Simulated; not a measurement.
# SrTlB6: a closer look at a trial structure

This session takes a relaxed cell of SrTlB6 and sets out to see whether it has a gap, which orbitals make up the states near it and how charge is shared.

Method: DFT PBE, scalar-relativistic, plane waves, PAW.

1 further run of the same task is left out (set aside as unsound or not needed).

### 1 The structure to begin with

It takes space group P4/mmm (No. 123, tetragonal). Conventional cell: a = 4.406 Å, b = 4.406 Å, c = 6.106 Å, α = 90.00°, β = 90.00°, γ = 90.00°. Sr (site symmetry 4/mmm) is surrounded by 2 Tl at 3.05 Å and 12 B at 3.12 to 3.13 Å. Tl (site symmetry 4/mmm) is surrounded by 8 B at 2.36 Å. B (site symmetry 4/mmm) has 8 B at 2.36 Å as nearest neighbours. B (site symmetry 4/mmm) has 10 B at 3.05 to 3.13 Å and 4 Sr at 3.12 Å as nearest neighbours. Around B (site symmetry 2mm) lie 3 B at 1.67 to 2.36 Å and 2 Tl at 2.36 Å.

As a file:

```
Sr Tl B
1.0
     4.40615    0.00000    0.00000
     0.00000    4.40615    0.00000
     0.00000    0.00000    6.10631
Sr Tl B
1 1 6
Direct
  0.00000 0.00000 0.50000
  0.00000 0.00000 0.00000
  0.50000 0.50000 0.00000
  0.50000 0.50000 0.50000
  0.50000 0.00000 0.13644
  0.50000 0.00000 0.86356
  0.00000 0.50000 0.13644
  0.00000 0.50000 0.86356
```

It is the end of an earlier relaxation with the same method, from a database cell with other species swapped in; it is a trial structure. At a tolerance of 0.05 Å it has space group P4/mmm (No. 123); it has 14.82 Å³/atom, an uncorrected energy of +1.86 eV/atom over the elements.

### 2 Static run: bands, density of states and charges

File input.yaml:

```yaml
crystal:
  lattice:
    - [4.4061536785, 0.0, 0.0]
    - [0.0, 4.4061536785, 0.0]
    - [0.0, 0.0, 6.1063073469]
  atoms:
    - { symbol: Sr, position: [0.0, 0.0, 0.5] }
    - { symbol: Tl, position: [0.0, 0.0, 0.0] }
    - { symbol: B, position: [0.5, 0.5, 0.0] }
    - { symbol: B, position: [0.5, 0.5, 0.5] }
    - { symbol: B, position: [0.5, 0.0, 0.1364428821] }
    - { symbol: B, position: [0.5, 0.0, 0.8635571179] }
    - { symbol: B, position: [0.0, 0.5, 0.1364428821] }
    - { symbol: B, position: [0.0, 0.5, 0.8635571179] }
basis:
  ecutwfc: 420
kpoints:
  mp_grid: { grid: [8, 8, 6] }
  band_path:
    path:
      - [[0.0, 0.0, 0.0], [0.0, 0.5, 0.0], [0.5, 0.5, 0.0], [0.0, 0.0, 0.0], [0.0, 0.0, 0.5], [0.0, 0.5, 0.5], [0.5, 0.5, 0.5], [0.0, 0.0, 0.5]]
      - [[0.0, 0.5, 0.0], [0.0, 0.5, 0.5]]
      - [[0.5, 0.5, 0.0], [0.5, 0.5, 0.5]]
    npoints: 14
hamiltonian:
  xc: pbe
scf:
  occupations: { method: gaussian, width: 0.1 }
  n_extra_bands: 20
output:
  forces: true
  stress: true
  eigenvalues: true
  populations: true
  dos: { projected: true, de: 0.02, nscf_kmesh: { grid: [10, 10, 8] } }
  bader: true
```

Started as:

```bash
> dft run input.yaml --threads 1 --pin off --max-ram 2048MiB --backend cpu --events-out ev --progress --plain --runs-dir out
```

Log:

```text
Warning: RAYON_NUM_THREADS=1 ignored (pool sized by the plan → 1); use --threads N
scf.n_extra_bands = 20 over 21 filled bands (N_el = 41.0): the run solves 41 bands
Engine: dft, aarch64-unknown-linux-gnu
Pseudopotentials: kind: paw
Pseudopotential: Sr, paw, valence charge 10, recommended cutoff 420 eV (normal), Sr.paw
Pseudopotential: Tl, paw, valence charge 13, recommended cutoff 420 eV (normal), Tl.paw
Pseudopotential: B, paw, valence charge 3, recommended cutoff 420 eV (normal), B.paw
Functional definition: PBE
  parameter kappa = 0.804
  parameter beta = 0.06672455060314922
  exchange = pbe_x(kappa = kappa, mu = beta*pi^2/3)
  correlation = pbe_c(beta = beta)
Crystal: 8 atoms, lattice volume = 118.549 Å³
Basis set: ecut = 420 eV, 2357 PW (Γ), exchange–correlation on 60×60×90 points (8 copies of the dense FFT grid, shifted against one another)
Bands: 41, of which v1, the nominal top of the filled ones, is band 21 counted from 1 (20 counted from 0)
Symmetry: 16 space group operations
Space group: P4/mmm (ITA 123), of the structure as read, at distance tolerance 4.9e-5 Å
k-points: 60 of 384
Non-local potential: Sr, projectors of the file, l = 0: 3, l = 1: 2, l = 2: 2
Non-local potential: Tl, projectors of the file, l = 0: 2, l = 1: 2, l = 2: 2, l = 3: 1
Non-local potential: B, projectors of the file, l = 0: 2, l = 1: 2, l = 2: 1
PAW form: soft (Blöchl's): semilocal exchange-correlation on the pseudo side does not see the compensation charge
PAW one-centre angular grid: Sr, 110 points (default); XC on 64 Gauss nodes
PAW one-centre angular grid: Tl, 590 points (default); XC on 64 Gauss nodes
PAW one-centre angular grid: B, 110 points (default); XC on 64 Gauss nodes
Initial density: superposition of atomic densities (neutral atoms: chi_scale 0, normalization atom), corrected by the library's trained network
Initial wavefunctions: pseudopotential atomic-orbital guess
Functional: x = pbe(κ = 0.804, μ = 0.2195149727645171), c = pbe(β = 0.06672455060314922)
SCF iter   1: F=—  HF=-15908.994884 eV  |F-HF|=—  |Δ(HF+E_count)|=         —  Δρ=6.79e-3  dr2=1.90e-1  ethr=1.77e-3  ⟨swp⟩=7.9  Hψ=13293  notcnv=0  defer=212
preconditioner: auto → Kerker (q_TF=auto, 2.286 Å⁻¹)  [metal: Δε(μ)=0.014 eV  Ē_g=13.830 eV  σ=0.100 eV  W_gap=0.08  n_scr=28 (ndim 8)  ℏωp=21.3 eV  f_vac=0.000  D(μ)=4.07/eV (n_scr^D=28)]
SCF iter   2: F=—  HF=-15908.982315 eV  |F-HF|=—  |Δ(HF+E_count)|=   1.26e-2  Δρ=3.88e-3  dr2=7.91e-2  ethr=4.63e-4  ⟨swp⟩=1.0  Hψ=2940  notcnv=0  defer=291
SCF iter   3: F=—  HF=-15908.972609 eV  |F-HF|=—  |Δ(HF+E_count)|=   9.71e-3  Δρ=8.01e-4  dr2=2.21e-3  ethr=1.93e-4  ⟨swp⟩=1.6  Hψ=1749  notcnv=0  defer=291
SCF iter   4: F=—  HF=-15908.972200 eV  |F-HF|=—  |Δ(HF+E_count)|=   4.09e-4  Δρ=2.87e-4  dr2=2.96e-4  ethr=5.39e-6  ⟨swp⟩=2.2  Hψ=2076  notcnv=0  defer=291
SCF iter   5: F=—  HF=-15908.972135 eV  |F-HF|=—  |Δ(HF+E_count)|=   6.55e-5  Δρ=6.73e-5  dr2=9.88e-6  ethr=7.21e-7  ⟨swp⟩=2.0  Hψ=2232  notcnv=0  defer=291
SCF iter   6: F=—  HF=-15908.972145 eV  |F-HF|=—  |Δ(HF+E_count)|=   1.02e-5  Δρ=1.46e-5  dr2=3.21e-7  ethr=2.41e-8  ⟨swp⟩=2.0  Hψ=2836  notcnv=0  defer=307
SCF iter   7: F=-15908.972145 eV  HF=-15908.972145 eV  |F-HF|=6.05e-9  |Δ(HF+E_count)|=   4.02e-8  Δρ=3.18e-6  dr2=1.39e-8  ethr=2.44e-10  ⟨swp⟩=12.0  Hψ=15301  notcnv=0
SCF 1 converged in 7 iterations: F = -15908.972145 eV  dr2 = 1.39e-8
NSCF: frozen V_eff on 129 k-points
NSCF: frozen V_eff on 105 k-points
SCF converged after 7 iterations
Free energy (F): -15908.972145 eV
Harris-Foulkes:  -15908.972145 eV  (|F-HF|=6.05e-9)
Internal energy: -15908.952593 eV  (E = F + TS)
E sigma→0 (E₀):  -15908.962369 eV
Entropy (-TS):   -0.019552 eV (-2.444 meV/atom)
Fermi energy:    7.719768 eV
--- Per-component energies (eV) ---
  E_band       = -72.262172
  E_kinetic    = 828.934075
  E_local      = -2054.328480  (includes V_loc(G=0)·N_el)
  E_nonlocal   = 599.799508
  E_hartree    = 701.032480
  E_xc         = -582.197366
  E_vxc        = -514.540339  (∫ρ·V_xc dr)
  E_paw        = -13332.916185  (= ΣΔE_a)
  E_vpaw       = -334.187117  (= ΣTr[D̂ρ^β])
  E_aug_tail   = 0.000024  (compensation charges beyond the density's cutoff)
  E_ewald      = -2069.276647
  E_smearing   = -0.019552  (= −TS)
  E_closure    = -0.000000  (closes the sum)
  Σ components = -15908.972145   (vs F -15908.972145, Δ=0.00e0)
--- Forces (eV/Å), atoms counted from 1 ---
  atom   1  Sr    -0.00000000    -0.00000000     0.00000000
  atom   2  Tl    -0.00000000     0.00000000     0.00000000
  atom   3  B      0.00000000    -0.00000000     0.00000000
  atom   4  B      0.00000000     0.00000000     0.00000000
  atom   5  B      0.00000000     0.00000000    -0.00013477
  atom   6  B      0.00000000     0.00000000     0.00013477
  atom   7  B      0.00000000     0.00000000    -0.00013477
  atom   8  B      0.00000000     0.00000000     0.00013477
  max |Σ_I F_I| component: 8.87e-31 eV/Å
--- Stress (GPa, compression-positive) ---
        0.000030       0.000000       0.000000
        0.000000       0.000030       0.000000
        0.000000       0.000000       0.004498
  P = ⅓ Tr σ = 0.0015 GPa (0.015 kbar)
--- Band table (eV; the first three rows and the last of 60) ---
  k-point 0: bands = ["-26.5132", "-8.8111", "-8.5171", "-8.5171", "-5.5973", "-5.4770", "-4.4684", "-4.4684", "-4.2286", "-3.7986", "1.7934", "2.0894", "2.1162", "2.6640", "2.6640", "4.0705", "6.4418", "6.8795", "6.8795", "7.3158", "7.5122", "8.9519", "8.9519", "9.0075", "9.1373", "9.1373", "9.9058", "11.3480", "12.7769", "12.7769", "13.0824", "13.8036", "14.2632", "14.5482", "15.7792", "15.7792", "16.1642", "16.1642", "16.6709", "17.4528", "19.2184"]
  k-point 1: bands = ["-26.5129", "-8.8423", "-8.5184", "-8.5184", "-5.5922", "-5.4768", "-4.4631", "-4.4631", "-4.2285", "-3.7012", "1.2159", "2.1217", "2.6515", "2.6515", "2.7257", "4.1780", "6.1815", "6.8628", "6.8628", "7.0421", "7.6965", "8.5480", "8.5480", "9.2524", "9.7144", "9.7144", "10.0169", "11.0975", "12.8993", "12.8993", "13.0934", "13.1880", "13.4655", "14.8779", "14.8779", "15.5592", "16.4682", "16.4682", "16.7637", "17.2273", "19.7893"]
  k-point 2: bands = ["-26.5124", "-8.9027", "-8.5210", "-8.5210", "-5.5829", "-5.4764", "-4.4527", "-4.4527", "-4.2285", "-3.4973", "0.6927", "2.1329", "2.6264", "2.6264", "3.4563", "4.3374", "5.8742", "6.3367", "6.8421", "6.8421", "8.2216", "8.2216", "8.2875", "9.4676", "9.9149", "10.5188", "10.5188", "11.0774", "12.2285", "12.8104", "13.1161", "13.1180", "13.1180", "13.7040", "13.7040", "15.8383", "16.5242", "16.5242", "16.9003", "17.3976", "20.4229"]
  k-point 59: bands = ["-26.5048", "-8.8827", "-8.6187", "-8.6187", "-4.8298", "-4.5252", "-4.4722", "-4.4722", "-4.3137", "-2.0384", "-2.0384", "-0.9084", "0.6653", "2.1567", "4.7231", "4.7231", "5.1943", "6.7685", "6.7685", "7.1998", "9.1356", "9.4468", "9.4843", "9.4843", "10.7126", "11.2949", "11.2949", "12.1715", "13.2908", "13.5112", "14.0422", "14.1970", "15.2898", "15.2898", "15.4338", "15.8779", "16.2089", "16.4152", "16.4873", "16.4873", "17.2326"]
--- Löwdin populations: 8 sites ---
  site symbol       q [e]
     0     Sr      8.2335
     1     Tl     12.6661
     2      B      2.9441
     3      B      3.3833
     4      B      3.3535
     5      B      3.3535
     6      B      3.3535
     7      B      3.3535
  spilling = 0.008754 (of n_electrons = 41.000000)
--- Bader charges: 8 sites ---
  site symbol  charge [e]  shift [e]
     0     Sr      1.3407     0.0000
     1     Tl      0.2010     0.0018
     2      B      0.0308     0.0000
     3      B     -0.2485     0.0000
     4      B     -0.3310     0.0004
     5      B     -0.3310     0.0004
     6      B     -0.3311     0.0004
     7      B     -0.3310     0.0004
  estimated error of the sums over rays = 7.9e-4 e
```

Run time: 1.8 min. Hardware: 1 thread of Arm Neoverse V1, shared host; peak memory 0.61 GiB.

Per atom:

```
atom  Löwdin electrons  Bader charge (e)  Bader volume (Å³)
 Sr1              8.23             +1.34               18.1
 Tl2             12.67             +0.20               17.5
  B3              2.94             +0.03               11.5
  B4              3.38             -0.25               19.8
  B5              3.35             -0.33               12.9
  B6              3.35             -0.33               12.9
  B7              3.35             -0.33               12.9
  B8              3.35             -0.33               12.9
```

The Löwdin counts miss 0.36 of the 41 electrons, which the atomic orbitals do not span, so they are no charges.

bands.tsv at the labelled points (eV, zero at the Fermi level; the bands nearest the Fermi level):

| point | band 17 | band 18 | band 19 | band 20 | band 21 | band 22 | band 23 | band 24 |
| --- | --- | --- | --- | --- | --- | --- | --- | --- |
| Γ | -1.28 | -0.84 | -0.84 | -0.40 | -0.21 | 1.23 | 1.23 | 1.29 |
| X | -3.35 | -3.07 | -2.35 | 0.18 | 0.52 | 0.94 | 1.81 | 2.47 |
| M | -2.52 | -1.63 | -1.63 | -1.43 | 1.71 | 2.59 | 2.59 | 2.87 |
| Γ | -1.28 | -0.84 | -0.84 | -0.40 | -0.21 | 1.23 | 1.23 | 1.29 |
| Z | -1.96 | -1.66 | -0.88 | -0.88 | 0.38 | 0.38 | 0.86 | 1.76 |
| R | -2.96 | -1.90 | -1.37 | -0.42 | -0.15 | 0.00 | 1.30 | 1.92 |
| A | -2.53 | -0.95 | -0.95 | -0.52 | 1.42 | 1.73 | 1.76 | 1.76 |
| Z | -1.96 | -1.66 | -0.88 | -0.88 | 0.38 | 0.38 | 0.86 | 1.76 |
| X | -3.35 | -3.07 | -2.35 | 0.18 | 0.52 | 0.94 | 1.81 | 2.47 |
| R | -2.96 | -1.90 | -1.37 | -0.42 | -0.15 | 0.00 | 1.30 | 1.92 |
| M | -2.52 | -1.63 | -1.63 | -1.43 | 1.71 | 2.59 | 2.59 | 2.87 |
| A | -2.53 | -0.95 | -0.95 | -0.52 | 1.42 | 1.73 | 1.76 | 1.76 |

Counts of states by energy window (eV from the Fermi level), total and by projection:

```csv
from,to,total,Tl 6p,B 2s,B 2p
-8,-7,0.75,0.07,0.19,0.34
-7,-6,1.77,0.12,0.65,0.74
-6,-5,1.98,0.11,0.85,0.84
-5,-4,2.28,0.22,0.90,0.99
-4,-3,1.96,0.18,0.77,0.86
-3,-2,2.84,0.06,0.89,1.65
-2,-1,3.91,0.22,0.54,2.87
-1,0,3.72,0.24,0.54,2.71
0,1,3.31,0.16,0.47,2.46
1,2,3.24,0.11,0.47,2.42
2,3,3.64,0.06,0.44,2.81
3,4,3.33,0.03,0.32,2.62
4,5,2.88,0.10,0.29,1.92
5,6,3.93,0.14,0.29,1.65
```

A further 22 or so states lie below the table's range.

### 3 Variant: dispersion d3bj

File input.yaml:

```yaml
crystal:
  lattice:
    - [4.4061536785, 0.0, 0.0]
    - [0.0, 4.4061536785, 0.0]
    - [0.0, 0.0, 6.1063073469]
  atoms:
    - { symbol: Sr, position: [0.0, 0.0, 0.5] }
    - { symbol: Tl, position: [0.0, 0.0, 0.0] }
    - { symbol: B, position: [0.5, 0.5, 0.0] }
    - { symbol: B, position: [0.5, 0.5, 0.5] }
    - { symbol: B, position: [0.5, 0.0, 0.1364428821] }
    - { symbol: B, position: [0.5, 0.0, 0.8635571179] }
    - { symbol: B, position: [0.0, 0.5, 0.1364428821] }
    - { symbol: B, position: [0.0, 0.5, 0.8635571179] }
basis:
  ecutwfc: 420
kpoints:
  mp_grid: { grid: [8, 8, 6] }
hamiltonian:
  xc: pbe
  dispersion: d3bj
scf:
  occupations: { method: gaussian, width: 0.1 }
output:
  forces: true
  eigenvalues: true
  stress: true
```

Started as:

```bash
> dft run input.yaml --threads 1 --pin off --max-ram 2048MiB --backend cpu --events-out ev --progress --plain --runs-dir out
```

Log, shortened:

```text
Warning: RAYON_NUM_THREADS=1 ignored (pool sized by the plan → 1); use --threads N
[...]
Pseudopotentials: kind: paw
Pseudopotential: Sr, paw, valence charge 10, recommended cutoff 420 eV (normal), Sr.paw
Pseudopotential: Tl, paw, valence charge 13, recommended cutoff 420 eV (normal), Tl.paw
Pseudopotential: B, paw, valence charge 3, recommended cutoff 420 eV (normal), B.paw
Functional definition: PBE
[...]
Crystal: 8 atoms, lattice volume = 118.549 Å³
Basis set: ecut = 420 eV, 2357 PW (Γ), exchange–correlation on 60×60×90 points (8 copies of the dense FFT grid, shifted against one another)
Bands: 29, of which v1, the nominal top of the filled ones, is band 21 counted from 1 (20 counted from 0)
Symmetry: 16 space group operations
Space group: P4/mmm (ITA 123), of the structure as read, at distance tolerance 4.9e-5 Å
k-points: 60 of 384
[...]
SCF iter   1: F=—  HF=-15910.792588 eV  |F-HF|=—  |Δ(HF+E_count)|=         —  Δρ=6.71e-3  dr2=1.86e-1  ethr=1.77e-3  ⟨swp⟩=9.3  Hψ=10548  notcnv=0
[...]
WARN: dispersion: an atom stands within reach of a switch of its C6 between two reference coordination numbers of its element: through that C6 alone, e_disp changes by 0.025 eV or more while the distances to its neighbours run over a stretch of 0.05 Å that contains this geometry (sites [...]
SCF converged after 7 iterations
Free energy (F): -15910.769232 eV
[...]
E sigma→0 (E₀):  -15910.759456 eV
Entropy (-TS):   -0.019552 eV (-2.444 meV/atom)
Fermi energy:    7.719770 eV
[...]
--- Forces (eV/Å), atoms counted from 1 ---
  atom   1  Sr    -0.00000000    -0.00000000     0.00000000
  atom   2  Tl    -0.00000000     0.00000000     0.00000000
  atom   3  B      0.00000000     0.00000000     0.00000000
  atom   4  B      0.00000000     0.00000000     0.00000000
  atom   5  B      0.00000000     0.00000000     0.03542858
  atom   6  B      0.00000000     0.00000000    -0.03542858
  atom   7  B      0.00000000     0.00000000     0.03542858
  atom   8  B      0.00000000     0.00000000    -0.03542858
[...]
--- Stress (GPa, compression-positive) ---
       -0.663326       0.000000       0.000000
        0.000000      -0.663326       0.000000
        0.000000       0.000000      -2.036907
  P = ⅓ Tr σ = -1.1212 GPa (-11.212 kbar)
--- Band table (eV; the first three rows and the last of 60) ---
[... band rows left out ...]
[...]
```

Wall time 12 s (1 thread of Arm Neoverse V1, shared host); peak memory 0.45 GiB.

| run | ending | energy change | pressure (GPa) | gap (eV) | force (eV/Å) | cycles | time |
| --- | --- | --- | --- | --- | --- | --- | --- |
| step 2 | converged | 0 | 0.0 | 0.00 | 0.00 | 7 | 1.8 min |
| variant | converged | -224.6 meV/atom (offset of the dispersion model) | -1.1 | 0.00 | 0.04 | 7 | 12 s |

Changing the dispersion term moves the energy by -224.6 meV/atom, and the pressure goes from 0.0 to -1.1 GPa and the largest force goes from 0.00 to 0.04 eV/Å. The dispersion term adds attraction between atoms and pulls the pressure down.

### 4 Results

```
                 quantity                                   value
                      gap                            none (metal)
states at the Fermi level                    5.20 per eV per cell
            Bader charges  Sr +1.34, Tl +0.20, B -0.33 to +0.03 e
```

In words: It comes out metallic. Of the projected weight within 0.25 eV of the Fermi level, the largest part is B 2p (77 %). Bader charges reach 1.3 e, so charge transfer in this metal is strong. These runs have no spin-orbit coupling; with Tl it would split and shift bands.
